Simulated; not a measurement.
**SiO2: substituted relatives**

Aim: put other elements on the sites of SiO2 (O → S, Si → Pb), relax each crystal within the symmetry of the start, and see how size, gap and stability follow.

Computed with an electronic-structure code (DFT LDA, scalar-relativistic, plane waves, PAW, unless a step's input says otherwise).

1 further run of the same task is left out (set aside as unsound or not needed).

### Step 1. The structure to begin with

Symmetry: P6_322, No. 182, hexagonal system. Conventional cell: a = 5.015 Å, b = 5.015 Å, c = 8.539 Å, α = 90.00°, β = 90.00°, γ = 120.00°. Si (site symmetry 3) is surrounded by 4 O at 1.60 to 1.61 Å. O (site symmetry 2) is surrounded by 2 Si at 1.61 Å. O (site symmetry 32) is surrounded by 2 Si at 1.60 Å.

As a file:

```
Si O
1.0
     5.01500    0.00000    0.00000
    -2.50750    4.34312    0.00000
     0.00000    0.00000    8.53944
Si O
4 8
Direct
  0.66667 0.33333 0.93705
  0.66667 0.33333 0.56295
  0.33333 0.66667 0.06295
  0.33333 0.66667 0.43705
  0.00000 0.41206 0.00000
  0.41206 0.41206 0.50000
  0.58794 0.00000 0.50000
  0.58794 0.58794 0.00000
  0.00000 0.58794 0.50000
  0.66667 0.33333 0.75000
  0.33333 0.66667 0.25000
  0.41206 0.00000 0.00000
```

It goes back to an entry of the Materials Project, which need not be the stable form.

It is the result of an earlier relaxation at this level (volume 15.50 Å³/atom; gap on the mesh: 5.42 eV).

### Step 2. Band edges over the zone

input.yaml reads:

```yaml
crystal:
  lattice:
    - [5.0150049464, 0.0, 0.0]
    - [-2.5075024732, 4.3431216837, 0.0]
    - [0.0, 0.0, 8.5394404742]
  atoms:
    - { symbol: Si, position: [0.6666666667, 0.3333333333, 0.9370470931] }
    - { symbol: Si, position: [0.6666666667, 0.3333333333, 0.5629529069] }
    - { symbol: Si, position: [0.3333333333, 0.6666666667, 0.0629529069] }
    - { symbol: Si, position: [0.3333333333, 0.6666666667, 0.4370470931] }
    - { symbol: O, position: [0.0, 0.4120635575, 0.0] }
    - { symbol: O, position: [0.4120635575, 0.4120635575, 0.5] }
    - { symbol: O, position: [0.5879364425, 0.0, 0.5] }
    - { symbol: O, position: [0.5879364425, 0.5879364425, 0.0] }
    - { symbol: O, position: [0.0, 0.5879364425, 0.5] }
    - { symbol: O, position: [0.6666666667, 0.3333333333, 0.75] }
    - { symbol: O, position: [0.3333333333, 0.6666666667, 0.25] }
    - { symbol: O, position: [0.4120635575, 0.0, 0.0] }
basis:
  ecutwfc: 420
kpoints:
  mp_grid: { grid: [6, 6, 4] }
  band_path: { path: [VBM, CBM], npoints: 2 }
hamiltonian:
  xc: lda
scf:
  occupations: { method: gaussian, width: 0.02 }
output:
  forces: true
  stress: true
  eigenvalues: true
checkpoint:
  read: start.run
  write: ck
  compress: false
  write_wavefunctions: false
  write_every: 100000
```

Launch:

```sh
> dft run input.yaml --threads 2 --pin off --max-ram 5120MiB --backend cpu --events-out ev --progress --plain --runs-dir out
```

Log, shortened:

```text
[...]
SCF converged after 3 iterations
Free energy (F): -6890.677965 eV
[...]
E sigma→0 (E₀):  -6890.677965 eV
Fermi energy:    3.191775 eV
[...]
--- Forces (eV/Å), atoms counted from 1 ---
  atom   1  Si     0.00000000     0.00000000    -0.00002012
  atom   2  Si    -0.00000000     0.00000000     0.00002012
  atom   3  Si    -0.00000000    -0.00000000     0.00002012
  atom   4  Si     0.00000000    -0.00000000    -0.00002012
  atom   5  O      0.00032654    -0.00056558     0.00000000
  atom   6  O     -0.00032654    -0.00056558    -0.00000000
  atom   7  O      0.00065307    -0.00000000    -0.00000000
  atom   8  O      0.00032654     0.00056558    -0.00000000
[...]
--- Stress (GPa, compression-positive) ---
       -0.031931       0.000000       0.000000
       -0.000000      -0.031931       0.000000
        0.000000       0.000000      -0.020477
  P = ⅓ Tr σ = -0.0281 GPa (-0.281 kbar)
--- Band table (eV; the first three rows and the last of 21) ---
[...]
```

Wall time 14 s (2 threads of Intel Xeon 6975P-C (Granite Rapids), shared host); peak memory 0.48 GiB.

start.run is the saved state of the run that this one goes on from.

bands.tsv puts the valence top at k = (0.000, 0.000, 0.188) and the conduction bottom at (0.000, 0.000, 0.000) (fractions of the reciprocal vectors), 5.408 eV apart.

### Step 3. O → S, Si → Pb: the starting cell

The start of PbS2: fractional positions of relaxed SiO2, cell scaled by 1.275, a guess from tabulated radii.

### Step 4. Probe: one point at the start (PbS2)

input.yaml reads:

```yaml
crystal:
  lattice:
    - [6.3960446355, 0.0, 0.0]
    - [-3.1980223177, 5.5391371381, 0.0]
    - [0.0, 0.0, 10.8910445789]
  atoms:
    - { symbol: Pb, position: [0.6666666667, 0.3333333333, 0.9370470931] }
    - { symbol: Pb, position: [0.6666666667, 0.3333333333, 0.5629529069] }
    - { symbol: Pb, position: [0.3333333333, 0.6666666667, 0.0629529069] }
    - { symbol: Pb, position: [0.3333333333, 0.6666666667, 0.4370470931] }
    - { symbol: S, position: [0.0, 0.4120635575, 0.0] }
    - { symbol: S, position: [0.4120635575, 0.4120635575, 0.5] }
    - { symbol: S, position: [0.5879364425, 0.0, 0.5] }
    - { symbol: S, position: [0.5879364425, 0.5879364425, 0.0] }
    - { symbol: S, position: [0.0, 0.5879364425, 0.5] }
    - { symbol: S, position: [0.6666666667, 0.3333333333, 0.75] }
    - { symbol: S, position: [0.3333333333, 0.6666666667, 0.25] }
    - { symbol: S, position: [0.4120635575, 0.0, 0.0] }
basis:
  ecutwfc: 420
kpoints:
  mp_grid: { grid: [3, 3, 2] }
hamiltonian:
  xc: lda
scf:
  occupations: { method: gaussian, width: 0.1 }
output:
  forces: true
  stress: true
  eigenvalues: true
```

Launch:

```sh
> dft run input.yaml --threads 2 --pin off --max-ram 5120MiB --backend cpu --events-out ev --progress --plain --runs-dir out
```

Log, shortened:

```text
Warning: RAYON_NUM_THREADS=2 ignored (pool sized by the plan → 2); use --threads N
[...]
Pseudopotentials: kind: paw
Pseudopotential: Pb, paw, valence charge 14, recommended cutoff 420 eV (normal), Pb.paw
Pseudopotential: S, paw, valence charge 6, recommended cutoff 420 eV (normal), S.paw
Functional definition: SPW92
[...]
Crystal: 12 atoms, lattice volume = 385.854 Å³
Basis set: ecut = 420 eV, 7549 PW (Γ)
[...]
  atom   5  S      3.31132112    -5.73537642     0.00000000
  atom   6  S     -3.31132112    -5.73537642     0.00000000
  atom   7  S      6.62264223    -0.00000000     0.00000000
  atom   8  S      3.31132112     5.73537642    -0.00000000
[...]
--- Stress (GPa, compression-positive) ---
       49.735960       0.000000      -0.000000
        0.000000      49.735960       0.000000
        0.000000       0.000000      50.864914
  P = ⅓ Tr σ = 50.1123 GPa (501.123 kbar)
--- Band table (eV; the first three rows and the last of 6) ---
[...]
```

Run time: 3.8 s. Hardware: 2 threads of Intel Xeon 6975P-C (Granite Rapids), shared host; peak memory 0.61 GiB.

Read-out: pressure 50.1 GPa, largest force 6.62 eV/Å, gap on this mesh 1.30 eV. With stress or forces this large, a rough relaxation on a coarse mesh goes ahead of the careful one.

(Continued in part 2 of 3.)
